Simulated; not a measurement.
**NiO2: a relaxation**

Aim: relax the cell and atoms of NiO2.

Program: an electronic-structure code. Level of theory: DFT PBEsol, scalar-relativistic, plane waves, PAW. These are calculated values, not measurements.

## Step 1: The starting structure

Symmetry: P-3m1, No. 164, trigonal system. Conventional cell: a = 2.799 Å, b = 2.799 Å, c = 4.618 Å, α = 90.00°, β = 90.00°, γ = 120.00°. Ni (site symmetry -3m) has 6 O at 1.88 Å as nearest neighbours. O (site symmetry 3m) is surrounded by 3 Ni at 1.88 Å.

Coordinates:

```cif
data_structure
_symmetry_space_group_name_H-M 'P 1'
_symmetry_Int_Tables_number 1
_cell_length_a 2.7988
_cell_length_b 2.7988
_cell_length_c 4.6183
_cell_angle_alpha 90.000
_cell_angle_beta 90.000
_cell_angle_gamma 120.000
_cell_volume 31.33
loop_
_atom_site_label
_atom_site_type_symbol
_atom_site_fract_x
_atom_site_fract_y
_atom_site_fract_z
_atom_site_occupancy
Ni1 Ni 0.00000 0.00000 0.50000 1
O1 O 0.66667 0.33333 0.70604 1
O2 O 0.33333 0.66667 0.29396 1
```

The structure comes from the Materials Project (structure only).

## Step 2: Quick check of gap, pressure and forces

File input.yaml:

```yaml
crystal:
  lattice:
    - [2.798781865, 0.0, 0.0]
    - [-1.3993909325, 2.4238161948, 0.0]
    - [0.0, 0.0, 4.618273]
  atoms:
    - { symbol: Ni, position: [0.0, 0.0, 0.5], spin: 2.0 }
    - { symbol: O, position: [0.66666667, 0.33333333, 0.706039] }
    - { symbol: O, position: [0.33333333, 0.66666667, 0.293961] }
basis:
  ecutwfc: 420
kpoints:
  mp_grid: { grid: [6, 6, 4] }
hamiltonian:
  xc: pbesol
scf:
  occupations: { method: gaussian, width: 0.1 }
  lower_state_search: "off"
output:
  forces: true
  stress: true
  eigenvalues: true
  populations: true
magnetization:
  spin_polarized: true
```

Started as:

```bash
dft run input.yaml --threads 1 --pin off --max-ram 2560MiB --backend cpu --events-out ev --progress --plain --runs-dir out
```

Log (excerpt; [...] marks lines left out):

```text
[...]
SCF converged after 15 iterations
Magnetization: 0.0000 μB (15.0000 up, 15.0000 down)
Absolute magnetization: 0.0000 μB (∫|ρ↑−ρ↓|, with the PAW one-centre terms)
Spin contamination: 0.0000 ħ² per cell (⟨S²⟩ above its minimum at these occupations)
Per-site moments (μB) at R_I (Å): [(-6.99933081699905e-7, 0.7735333730568066), (5.308198195753768e-7, 0.7735333730568066), (5.308198197625668e-7, 0.7735333730568067)]
Free energy (F): -6923.826154 eV
[...]
E sigma→0 (E₀):  -6923.826154 eV
Fermi energy:    7.718086 eV
[...]
--- Forces (eV/Å), atoms counted from 1 ---
  atom   1  Ni     0.00000000     0.00000000     0.00000000
  atom   2  O      0.00000000     0.00000000    -0.47899861
  atom   3  O      0.00000000     0.00000000     0.47899861
[...]
--- Stress (GPa, compression-positive) ---
       -4.827507       0.000000       0.000000
        0.000000      -4.827507       0.000000
       -0.000000       0.000000      -4.132996
  P = ⅓ Tr σ = -4.5960 GPa (-45.960 kbar)
--- Band table (eV; the first three rows and the last of 48) ---
  k-point 0 ↑: bands = ["-96.6778", "-57.2519", "-57.2519", "-56.9925", "-12.3711", "-9.9028", "1.3624", "1.7045", "1.7045", "5.1087", "5.1087", "6.1260", "6.1260", "6.4521", "6.8057", "9.3980", "9.3980", "14.7567", "18.1252", "21.9906"]
[...]
--- Löwdin populations: 3 sites ---
  site symbol       q [e]    m [muB]
     0     Ni     16.7591    -0.0000
     1      O      6.5592     0.0000
     2      O      6.5592     0.0000
  spilling = 0.004085 (of n_electrons = 30.000000)
```


Site by site:

```
atom  Löwdin electrons
 Ni1             16.76
  O2              6.56
  O3              6.56
```

The probe gives pressure -4.6 GPa, largest force 0.48 eV/Å, gap on this mesh 1.04 eV. The gap decides the next run's mesh: 12×12×6 points and a smearing of 0.02 eV.

(Continued in part 2 of 3.)

Time and hardware: 3 timed runs behind this (inputs of 3 atoms) needed 1.9 to 39 s of wall time each, on one thread of Intel Xeon 6975P-C (Granite Rapids). Among them: PBEsol single point, 1.9 s; PBEsol cell relaxation, 39 s. Each time covers all that its run computed. The hosts were shared with other jobs. The program was a development build.
